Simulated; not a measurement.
# K on W (Tungsten) (710), part 3 of 4

The task, for W (Tungsten): cut and relax a (710) slab, then compare the adsorption sites of K.

DFT PBE+D3(BJ), scalar-relativistic, plane waves, PAW.

### Step 5. K at the hollow (nearest W) site

The input, input.yaml:

```yaml
crystal:
  lattice:
    - [6.3189793556, 0.0, 0.0]
    - [-1.5797448389, 11.1704828812, 0.0]
    - [0.0, 0.0, 26.149109044]
  atoms:
    - { symbol: W, position: [0.07, 0.28, 0.3250588763] }
    - { symbol: W, position: [0.57, 0.28, 0.3250588763] }
    - { symbol: W, position: [0.14, 0.56, 0.3421462391] }
    - { symbol: W, position: [0.64, 0.56, 0.3421462391] }
    - { symbol: W, position: [0.21, 0.84, 0.359233602] }
    - { symbol: W, position: [0.71, 0.84, 0.359233602] }
    - { symbol: W, position: [0.28, 0.12, 0.3763209649] }
    - { symbol: W, position: [0.78, 0.12, 0.3763209649] }
    - { symbol: W, position: [0.35, 0.4, 0.3934083278] }
    - { symbol: W, position: [0.85, 0.4, 0.3934083278] }
    - { symbol: W, position: [0.42, 0.68, 0.4104956906] }
    - { symbol: W, position: [0.92, 0.68, 0.4104956906] }
    - { symbol: W, position: [0.49, 0.96, 0.4275830535] }
    - { symbol: W, position: [0.99, 0.96, 0.4275830535] }
    - { symbol: W, position: [0.56, 0.24, 0.4446704164] }
    - { symbol: W, position: [0.06, 0.24, 0.4446704164] }
    - { symbol: W, position: [0.6298501904, 0.51963458, 0.4609451604] }
    - { symbol: W, position: [0.1298501904, 0.51963458, 0.4609451604] }
    - { symbol: W, position: [0.6999303834, 0.800408505, 0.478898648] }
    - { symbol: W, position: [0.1999303834, 0.800408505, 0.478898648] }
    - { symbol: W, position: [0.7695041096, 0.0777514268, 0.4974833231] }
    - { symbol: W, position: [0.2695041096, 0.0777514268, 0.4974833231] }
    - { symbol: W, position: [0.8396306785, 0.3582730564, 0.5148784641] }
    - { symbol: W, position: [0.3396306785, 0.3582730564, 0.5148784641] }
    - { symbol: W, position: [0.9094400815, 0.6383138249, 0.530529316] }
    - { symbol: W, position: [0.4094400815, 0.6383138249, 0.530529316] }
    - { symbol: W, position: [0.9787679597, 0.9168280268, 0.5487635643] }
    - { symbol: W, position: [0.4787679597, 0.9168280268, 0.5487635643] }
    - { symbol: W, position: [0.0501032404, 0.1985818528, 0.5591895356] }
    - { symbol: W, position: [0.5501032404, 0.1985818528, 0.5591895356] }
    - { symbol: W, position: [0.1204197505, 0.4845499695, 0.5766940959] }
    - { symbol: W, position: [0.6204197505, 0.4845499695, 0.5766940959] }
    - { symbol: W, position: [0.1904935182, 0.7619796486, 0.5920624307] }
    - { symbol: W, position: [0.6904935182, 0.7619796486, 0.5920624307] }
    - { symbol: K, position: [0.3352614955, 0.3415659112, 0.6869031381] }
basis:
  ecutwfc: 420
kpoints:
  mp_grid: { grid: [5, 3, 1] }
hamiltonian:
  xc: pbe
  dispersion: d3bj
scf:
  occupations: { method: gaussian, width: 0.1 }
output:
  forces: true
  eigenvalues: true
  write_density: true
  write_potential: true
  elf: true
  volumetric_format: npy
relax:
  adjacent_minimum: "off"
  f_tol: 0.03
  max_steps: 70
  constraints: [{ sites: [0, 1, 2, 3, 4, 5, 6, 7, 8, 9, 10, 11, 12, 13, 14, 15] }]
efield:
  axis: 3
  dipole_correction: true
```

The run is started by

```console
> dft run input.yaml --threads 8 --pin off --max-ram 22528MiB --backend cpu --events-out ev --progress --plain --runs-dir out
```

Log:

```text
Warning: RAYON_NUM_THREADS=8 ignored (pool sized by the plan → 8); use --threads N
Engine: dft, x86_64-unknown-linux-gnu
Pseudopotentials: kind: paw
Pseudopotential: W, paw, valence charge 14, recommended cutoff 420 eV (normal), W.paw
Pseudopotential: K, paw, valence charge 9, recommended cutoff 420 eV (normal), K.paw
Functional definition: PBE
  parameter kappa = 0.804
  parameter beta = 0.06672455060314922
  exchange = pbe_x(kappa = kappa, mu = beta*pi^2/3)
  correlation = pbe_c(beta = beta)
Crystal: 35 atoms, lattice volume = 1845.762 Å³
Basis set: ecut = 420 eV, 36119 PW (Γ), exchange–correlation on 90×160×360 points (8 copies of the dense FFT grid, shifted against one another)
Bands: 291, of which v1, the nominal top of the filled ones, is band 243 counted from 1 (242 counted from 0)
Symmetry: 1 space group operations
Space group: P1 (ITA 1), of the structure as read, at distance tolerance 1.2e-4 Å
k-points: 8 of 15 (time reversal used)
Non-local potential: W, projectors of the file, l = 0: 3, l = 1: 2, l = 2: 2, l = 3: 1
Non-local potential: K, projectors of the file, l = 0: 3, l = 1: 2, l = 2: 2
PAW form: soft (Blöchl's): semilocal exchange-correlation on the pseudo side does not see the compensation charge
PAW one-centre angular grid: W, 590 points (default); XC on 64 Gauss nodes
PAW one-centre angular grid: K, 110 points (default); XC on 64 Gauss nodes
Initial density: superposition of atomic densities (neutral atoms: chi_scale 0, normalization atom), corrected by the library's trained network
Initial wavefunctions: pseudopotential atomic-orbital guess
Functional: x = pbe(κ = 0.804, μ = 0.2195149727645171), c = pbe(β = 0.06672455060314922)
SCF iter   1: F=—  HF=-354602.940469 eV  |F-HF|=—  |Δ(HF+E_count)|=         —  Δρ=7.11e-3  dr2=1.69e1  ethr=1.77e-3  p=0.985 e·Å  D=9.65e-2 V/Å  ΔV_dip=-2.52 eV  dr2_dipole=6.25e0  V_vac-E_F(+/−)=1.92/4.45 eV  ⟨swp⟩=11.5  Hψ=12576  notcnv=0
efield: sawtooth ramp at fractional position 0.9560 (placed from the atoms, in the widest stretch of the axis that holds none; the zero of the levels goes with the place), width 0.1000; the density the first Hamiltonian is built on has a dipole p = 0.985 e·Å; the dipole correction subtracts the counter field D = 9.65e-2 V/Å, which shifts the + side's vacuum level by -2.52 eV against the − side's; the planar-averaged density in the ramp window peaks in size at 1.4e-5 e/Å³
preconditioner: auto → LDOS  [metal: Δε(μ)=0.013 eV  Ē_g=4.603 eV  σ=0.100 eV  W_gap=0.07  n_scr=318 (ndim 8)  ℏωp=12.6 eV  f_vac=0.602  D(μ)=42.19/eV (n_scr^D=258)  β→1.0]
SCF iter   2: F=—  HF=-354602.541456 eV  |F-HF|=—  |Δ(HF+E_count)|=   3.99e-1  Δρ=3.10e-3  dr2=5.56e-1  ethr=1.77e-3  p=0.743 e·Å  D=7.28e-2 V/Å  ΔV_dip=-1.90 eV  dr2_dipole=2.92e-2  V_vac-E_F(+/−)=2.22/4.13 eV  ⟨swp⟩=2.0  Hψ=2771  notcnv=0  defer=251
SCF iter   3: F=—  HF=-354602.533343 eV  |F-HF|=—  |Δ(HF+E_count)|=   8.11e-3  Δρ=1.95e-3  dr2=2.41e-1  ethr=1.15e-4  p=0.736 e·Å  D=7.21e-2 V/Å  ΔV_dip=-1.89 eV  dr2_dipole=1.59e-2  V_vac-E_F(+/−)=2.26/4.14 eV  ⟨swp⟩=2.9  Hψ=3826  notcnv=0  defer=257
SCF iter   4: F=—  HF=-354602.508704 eV  |F-HF|=—  |Δ(HF+E_count)|=   2.46e-2  Δρ=4.09e-4  dr2=1.07e-2  ethr=4.97e-5  p=0.719 e·Å  D=7.05e-2 V/Å  ΔV_dip=-1.84 eV  dr2_dipole=5.26e-5  V_vac-E_F(+/−)=2.28/4.12 eV  ⟨swp⟩=2.4  Hψ=2928  notcnv=0  defer=257
SCF iter   5: F=—  HF=-354602.506592 eV  |F-HF|=—  |Δ(HF+E_count)|=   2.11e-3  Δρ=1.16e-4  dr2=7.67e-4  ethr=2.20e-6  p=0.717 e·Å  D=7.02e-2 V/Å  ΔV_dip=-1.84 eV  dr2_dipole=1.32e-7  V_vac-E_F(+/−)=2.28/4.12 eV  ⟨swp⟩=2.6  Hψ=3539  notcnv=0  defer=241
SCF iter   6: F=—  HF=-354602.506640 eV  |F-HF|=—  |Δ(HF+E_count)|=   4.82e-5  Δρ=4.04e-5  dr2=1.06e-4  ethr=1.58e-7  p=0.715 e·Å  D=7.01e-2 V/Å  ΔV_dip=-1.83 eV  dr2_dipole=1.01e-7  V_vac-E_F(+/−)=2.28/4.12 eV  ⟨swp⟩=2.2  Hψ=3116  notcnv=0  defer=241
SCF iter   7: F=-354602.506651 eV  HF=-354602.506658 eV  |F-HF|=7.48e-6  |Δ(HF+E_count)|=   1.78e-5  Δρ=1.66e-5  dr2=1.50e-5  ethr=4.64e-9  p=0.715 e·Å  D=7.00e-2 V/Å  ΔV_dip=-1.83 eV  dr2_dipole=2.98e-9  V_vac-E_F(+/−)=2.28/4.12 eV  ⟨swp⟩=29.1  Hψ=26521  notcnv=0
WARN: dispersion: an atom stands within reach of a switch of its C6 between two reference coordination numbers of its element: through that C6 alone, e_disp changes by 0.025 eV or more while the distances to its neighbours run over a stretch of 0.05 Å that contains this geometry (sites counted from 0 in the run's list of atoms or, in a supercell that it derives, in that cell's: here a list of 35) — site 0 (W): coordination number 6.566 (about 6.26 to 6.87 with every neighbour 0.05 Å farther or nearer), switch near 6.422 between the references 10.915 (weight 1.00) and 1.929 (weight 0.00), e_disp changing by some 0.11 eV; site 1 (W): coordination number 6.566 (about 6.26 to 6.87 with every neighbour 0.05 Å farther or nearer), switch near 6.422 between the references 10.915 (weight 1.00) and 1.929 (weight 0.00), e_disp changing by some 0.11 eV; some 0.23 eV in sum. This is how the published method behaves, and the energy and the forces stay consistent. Where you compare this geometry's total energy with another's, compare their components.e_disp too, and, where the geometries are yours to choose, keep both on one side of the switch, which a site's coordination number tells: a relaxation that ends in reach of it can search the other side under relax.adjacent_minimum: search, except where no move that the cell, the constraints and the symmetry allow carries the atom there
SCF 1 converged in 7 iterations: F = -354602.506651 eV  dr2 = 1.50e-5
relax step   1: F+E_penalty+E_count = -354602.50665065 eV  Δ(F+E_penalty+E_count) = +0.000e0 eV  max|allowed force component| = 2.630e-1 eV/Å  Δτ_max = 0.0000 Å  (7 SCF iters, dr2 threshold 2.25e-5 eV, accepted)
[... from here on, the SCF cycles and remarks between the steps are left out, and one step in 2 is shown ...]
relax step   2: F+E_penalty+E_count = -354602.53540321 eV  Δ(F+E_penalty+E_count) = -2.875e-2 eV  max|allowed force component| = 2.545e-1 eV/Å  Δτ_max = 0.0787 Å  (7 SCF iters, dr2 threshold 4.32e-6 eV, accepted)
relax step   4: F+E_penalty+E_count = -354602.66618334 eV  Δ(F+E_penalty+E_count) = -7.477e-2 eV  max|allowed force component| = 2.596e-1 eV/Å  Δτ_max = 0.1913 Å  (6 SCF iters, dr2 threshold 1.00e-4 eV, accepted)
relax step   6: F+E_penalty+E_count = -354602.69057437 eV  Δ(F+E_penalty+E_count) = +2.458e-3 eV  max|allowed force component| = 2.604e-1 eV/Å  Δτ_max = 0.0840 Å  (6 SCF iters, dr2 threshold 1.18e-5 eV, rejected (line search))
relax step   8: F+E_penalty+E_count = -354602.71937997 eV  Δ(F+E_penalty+E_count) = -1.118e-2 eV  max|allowed force component| = 2.194e-1 eV/Å  Δτ_max = 0.1000 Å  (8 SCF iters, dr2 threshold 1.01e-6 eV, accepted)
relax step  10: F+E_penalty+E_count = -354602.68858020 eV  Δ(F+E_penalty+E_count) = +4.786e-2 eV  max|allowed force component| = 9.157e-1 eV/Å  Δτ_max = 0.1955 Å  (7 SCF iters, dr2 threshold 3.83e-5 eV, rejected (line search))
relax step  12: F+E_penalty+E_count = -354602.77823260 eV  Δ(F+E_penalty+E_count) = -4.612e-5 eV  max|allowed force component| = 3.641e-1 eV/Å  Δτ_max = 0.0976 Å  (6 SCF iters, dr2 threshold 1.48e-5 eV, accepted)
relax step  14: F+E_penalty+E_count = -354602.79989202 eV  Δ(F+E_penalty+E_count) = -4.768e-3 eV  max|allowed force component| = 1.204e-1 eV/Å  Δτ_max = 0.0292 Å  (5 SCF iters, dr2 threshold 1.49e-5 eV, accepted)
relax step  16: F+E_penalty+E_count = -354602.80224440 eV  Δ(F+E_penalty+E_count) = -2.352e-3 eV  max|allowed force component| = 4.264e-2 eV/Å  Δτ_max = 0.0181 Å  (8 SCF iters, accepted)
relax step  18: F+E_penalty+E_count = -354602.80317012 eV  Δ(F+E_penalty+E_count) = -3.185e-4 eV  max|allowed force component| = 2.179e-2 eV/Å  Δτ_max = 0.0107 Å  (6 SCF iters, accepted)
WARN: The output density's exchange-correlation potential varies sharply where the density is thin. Do not read a vacuum level from v_tot or v_xc, or from such a field of the output density. On a cell that repeats whose density bears no net charge and no dipole along the vacuum's axis use v_es (v_loc + v_h of the components); under efield.dipole_correction with no amplitude use v_es + v_field, which holds any external_charges[].barrier, or the levels of the report's work_function block, which leave it out; under a non-zero efield.amplitude the vacuum is tilted and has no level; on a cell that repeats and bears such a dipole with no correction it is tilted too, and efield.dipole_correction with no amplitude gives each side of its ramp a level where efield: is served; in a cell that repeats whose density bears a net charge (total_charge, or a fill off its count) it is curved and has none; of a slab under crystal.periodic whose density bears no net charge use v_es, which has a level on each side, short of where the two are joined; of another it falls or rises all the way out and has none; of a slab beside external_charges read slab_vacuum_level instead, which it has where they leave it neutral. The grid or the basis barely resolves most such structure, and the values can differ between equally converged runs; as a rule a tighter scf.convergence.dr2_threshold does not remove it. Where the density itself ripples (under the LDA too) a higher basis.ecutwfc lessens it. The files hold the spikes' plane waves up to the density's cutoff. Files: v_tot_of_output_density and the like, and their columns of v_z.tsv (output.write_potential); v_xc_of_output_density and the like, and their columns of v_comp_z.tsv (output.write_potential_components). Measured: with its Gaussian average of σ = 0.25 Å subtracted twice, the exchange-correlation potential is over 0.1 eV at 30 of the grid points where the equally averaged density (valence and model cores) is under 1e-3 e/Å³, and 0.210 eV at the most among them, at an averaged density of 1.3e-8 e/Å³. The input density's (outcome.potential() and, of a run that writes arrays, v_tot and v_xc) is over 0.1 eV, so measured, at 3 points of its own thin density, 0.104 eV at the most. See output.write_potential in the manual, Limitations
SCF converged after 6 iterations
Free energy (F): -354602.803170 eV
Harris-Foulkes:  -354602.803170 eV  (|F-HF|=6.92e-8)
Internal energy: -354602.629509 eV  (E = F + TS)
E sigma→0 (E₀):  -354602.716340 eV
Entropy (-TS):   -0.173661 eV (-4.962 meV/atom)
Fermi energy:    4.395846 eV
Dipole field:    D = 0.058686 V/Å  (p = 0.598618 e·Å, saw-weighted, corrected)
Work function:   Φ+ = 2.5847 eV   Φ− = 4.1193 eV
Levels:          The Fermi level and band energies are counted from a zero that moves with the ramp; work functions are not
--- Per-component energies (eV) ---
  E_band       = -11430.019880
  E_kinetic    = 15479.115975
  E_local      = -662291.443150  (includes V_loc(G=0)·N_el)
  E_nonlocal   = 66.321791
  E_hartree    = 323891.818682
  E_xc         = -9161.396531
  E_vxc        = -8218.182170  (∫ρ·V_xc dr)
  E_paw        = -291909.577902  (= ΣΔE_a)
  E_vpaw       = -4279.830984  (= ΣTr[D̂ρ^β])
  E_aug_tail   = -0.002018  (compensation charges beyond the density's cutoff)
  E_efield     = 0.017565  (sawtooth field / dipole correction)
  E_vefield    = 30.352421  (∫n·V_field dr)
  E_ewald      = 269338.446113
  E_disp       = -15.930034  (pairwise vdW)
  E_smearing   = -0.173661  (= −TS)
  E_closure    = -0.000000  (closes the sum)
  Σ components = -354602.803170   (vs F -354602.803170, Δ=0.00e0)
--- Forces (eV/Å), atoms counted from 1 ---
  atom   1  W      0.03052824    -0.04154537     2.09944593
  atom   2  W     -0.02640876     0.05705878     2.12855754
  atom   3  W      0.05130127    -0.34153370     1.52080590
  atom   4  W     -0.03679224    -0.41181592     1.55332177
  atom   5  W      0.00129290    -0.21996599     1.45613263
  atom   6  W      0.01464608    -0.20328090     1.35462716
  atom   7  W     -0.02233667     0.54154872    -0.65286001
  atom   8  W      0.01613417     0.45403628    -0.74541907
  atom   9  W     -0.01781616     0.06599356    -1.48290140
  atom  10  W      0.03086674     0.09046362    -1.56113954
  atom  11  W     -0.02919885     0.22110840    -1.56903876
  atom  12  W      0.00244559     0.30368257    -1.57161887
  atom  13  W     -0.17889430    -0.01107011    -0.99729172
  atom  14  W      0.12884034    -0.02039127    -0.73938480
  atom  15  W     -0.25195543    -0.03511570    -0.22711234
  atom  16  W      0.28716604    -0.45509686    -0.51551844
  atom  17  W     -0.00018596     0.00199612     0.00047631
  atom  18  W     -0.00365839     0.00081660     0.00510646
  atom  19  W     -0.00152760    -0.00738570     0.00245894
  atom  20  W      0.00435015    -0.00671252     0.00572018
  atom  21  W     -0.01002119    -0.00904989    -0.00040326
  atom  22  W      0.00429410     0.01303008    -0.00310014
  atom  23  W      0.02179172     0.01055589    -0.01288236
  atom  24  W      0.00498919    -0.00204781     0.00660419
  atom  25  W     -0.00521892    -0.00533762    -0.01087027
  atom  26  W     -0.00148989     0.00820681    -0.00720334
  atom  27  W     -0.00000433     0.00989419     0.00481932
  atom  28  W     -0.00148793     0.00035914    -0.01615805
  atom  29  W      0.01562525     0.00445233    -0.00615809
  atom  30  W     -0.02074520    -0.01624052     0.00430096
  atom  31  W     -0.00003651     0.00698510    -0.01930622
  atom  32  W     -0.00477340    -0.00526148     0.00133388
  atom  33  W     -0.00646627     0.00472339    -0.00634362
  atom  34  W      0.00724752    -0.00284752    -0.00502757
  atom  35  K     -0.00249790    -0.00021008     0.00590357
  max |Σ_I F_I| component: 1.23e-4 eV/Å
--- Band table (eV; the first three rows and the last of 8) ---
[... 4 lines left out ...]
--- Relaxed structure (18 steps of the walk, 15 accepted, 0 SCFs on fresh bases) ---
  F+E_penalty+E_count = -354602.80317012 eV   max|allowed force component| = 2.179e-2 eV/Å
  atoms:
    - { symbol: W, position: [0.07000000000000002, 0.2800000000000001, 0.3250588763000001] }
    - { symbol: W, position: [0.57, 0.2800000000000001, 0.3250588763000001] }
    - { symbol: W, position: [0.14000000000000004, 0.5600000000000002, 0.3421462391000001] }
    - { symbol: W, position: [0.6400000000000001, 0.5600000000000002, 0.3421462391000001] }
    - { symbol: W, position: [0.21000000000000002, 0.8400000000000001, 0.35923360200000004] }
    - { symbol: W, position: [0.71, 0.8400000000000001, 0.35923360200000004] }
    - { symbol: W, position: [0.28, 0.12000000000000002, 0.37632096490000005] }
    - { symbol: W, position: [0.78, 0.12000000000000002, 0.37632096490000005] }
    - { symbol: W, position: [0.3499999999999999, 0.4000000000000001, 0.39340832780000007] }
    - { symbol: W, position: [0.85, 0.4000000000000001, 0.39340832780000007] }
    - { symbol: W, position: [0.42000000000000004, 0.6800000000000002, 0.4104956906000001] }
    - { symbol: W, position: [0.92, 0.6800000000000002, 0.4104956906000001] }
    - { symbol: W, position: [0.49000000000000005, 0.9600000000000002, 0.42758305350000003] }
    - { symbol: W, position: [0.99, 0.9600000000000002, 0.42758305350000003] }
    - { symbol: W, position: [0.56, 0.24000000000000005, 0.4446704164000001] }
    - { symbol: W, position: [0.06000000000000001, 0.24000000000000005, 0.4446704164000001] }
    - { symbol: W, position: [0.6281405048238908, 0.5178076850024808, 0.4618414866473564] }
    - { symbol: W, position: [0.1321941795463435, 0.5213070470770448, 0.4612414861828566] }
    - { symbol: W, position: [0.6987453547381867, 0.8019214318377348, 0.47840801200795074] }
    - { symbol: W, position: [0.2014119057724326, 0.8006515953437388, 0.47942052015435194] }
    - { symbol: W, position: [0.766320542821644, 0.07693029325594401, 0.49631365278267653] }
    - { symbol: W, position: [0.26956633664163043, 0.07774451205028479, 0.49771196491903225] }
    - { symbol: W, position: [0.8477084728071286, 0.35927315759474976, 0.5125897887099026] }
    - { symbol: W, position: [0.33646620535882293, 0.35807608916637745, 0.515610827915068] }
    - { symbol: W, position: [0.90588849561372, 0.6419445929592783, 0.5293923324928067] }
    - { symbol: W, position: [0.412611225316322, 0.6379850977681085, 0.5305007598447716] }
    - { symbol: W, position: [0.9793188515426091, 0.9191766291568778, 0.5495707348882923] }
    - { symbol: W, position: [0.4792216222423649, 0.9173222786688225, 0.5485979610499201] }
    - { symbol: W, position: [0.028889623139132566, 0.18264020686014892, 0.5596712935518301] }
    - { symbol: W, position: [0.5722382688952398, 0.22054134667579592, 0.5633047606277238] }
    - { symbol: W, position: [0.09962548178198741, 0.4983040877718528, 0.5786330038932122] }
    - { symbol: W, position: [0.6397744391900025, 0.4657235244086766, 0.5781043335714121] }
    - { symbol: W, position: [0.1981025188395067, 0.7529396253562425, 0.5925603547118936] }
    - { symbol: W, position: [0.6858897742628975, 0.7638126459117549, 0.5918903202223592] }
    - { symbol: K, position: [0.2872344213850939, 0.31211819999494483, 0.6755623373311116] }
```

Run time: 16 min. Hardware: 8 threads of Intel Xeon 6975P-C (Granite Rapids), shared host; peak memory 16 GiB.

Step by step:

```
step  E - E(step 1) (eV/cell)  largest force component (eV/Å)
   1                   0.0000                          0.2630
   2                  -0.0288                          0.2545
   3                  -0.0848                          0.3736
   4                  -0.1595                          0.2596
   5                  -0.1864                          0.1680
   6                  -0.1839                          0.2604
   7                  -0.2016                          0.0730
   8                  -0.2127                          0.2194
   9                  -0.2298                          0.2072
  10                  -0.1819                          0.9157
  11                  -0.2715                          0.1588
  12                  -0.2716                          0.3641
  13                  -0.2885                          0.2108
  14                  -0.2932                          0.1204
  15                  -0.2854                          0.1738
  16                  -0.2956                          0.0426
  17                  -0.2962                          0.0309
  18                  -0.2965                          0.0218
```

Step 1 is the start. Steps 6, 10, 15 were tried and not accepted.

From the log: work function 2.58 eV (top face), 4.12 eV (bottom face); dipole along +c 0.599 e·Å per cell.

Density in a lattice plane of the grid's cell (edges 11.28 and 26.15 Å, at 0.270 of the third edge), which holds W and K.

Ten even steps from '0' (0.00 e/Å³) to '9' (5.06 e/Å³):
```
0000000000
0000000000
0000000000
0000000000
0000000000
0003000000
0003000000
0000000350
0000001000
2902300050
0000010020
0510800100
0400002054
0000000000
0000000000
0000000000
0000000000
0000000000
0000000000
0000000000
```
Columns run along the first of these edges and rows up along the second, over one cell in 10 and 20 even steps from the bottom left corner. Atoms in the plane (fractional): W at (0.12, 0.38), W at (0.08, 0.50), K at (0.31, 0.68).

ELF in the same plane.

Ten even steps from '0' (0.00) to '9' (0.87):
```
0000000000
0000000000
0000000000
0000000000
0000000000
0039502000
0109234111
2343414574
5342343443
3435643473
5244433444
4732733234
4734334576
2363322310
0133110100
0000000000
0000000000
0000000000
0000000000
0000000000
```
Columns run along the first of these edges and rows up along the second, over one cell in 10 and 20 even steps from the bottom left corner. Atoms in the plane (fractional): W at (0.12, 0.38), W at (0.08, 0.50), K at (0.31, 0.68).

Both are smooth fields of the valence electrons: close to the nuclei they are not physical.

Maxima of ELF outside the ion cores: 0.66 between the atoms, 1.9 Å from W; 0.66 outside the outer layer, 1.9 Å from W; 0.51 on the W–W line, 1.6 Å from W.

[end of part 3 of 4]
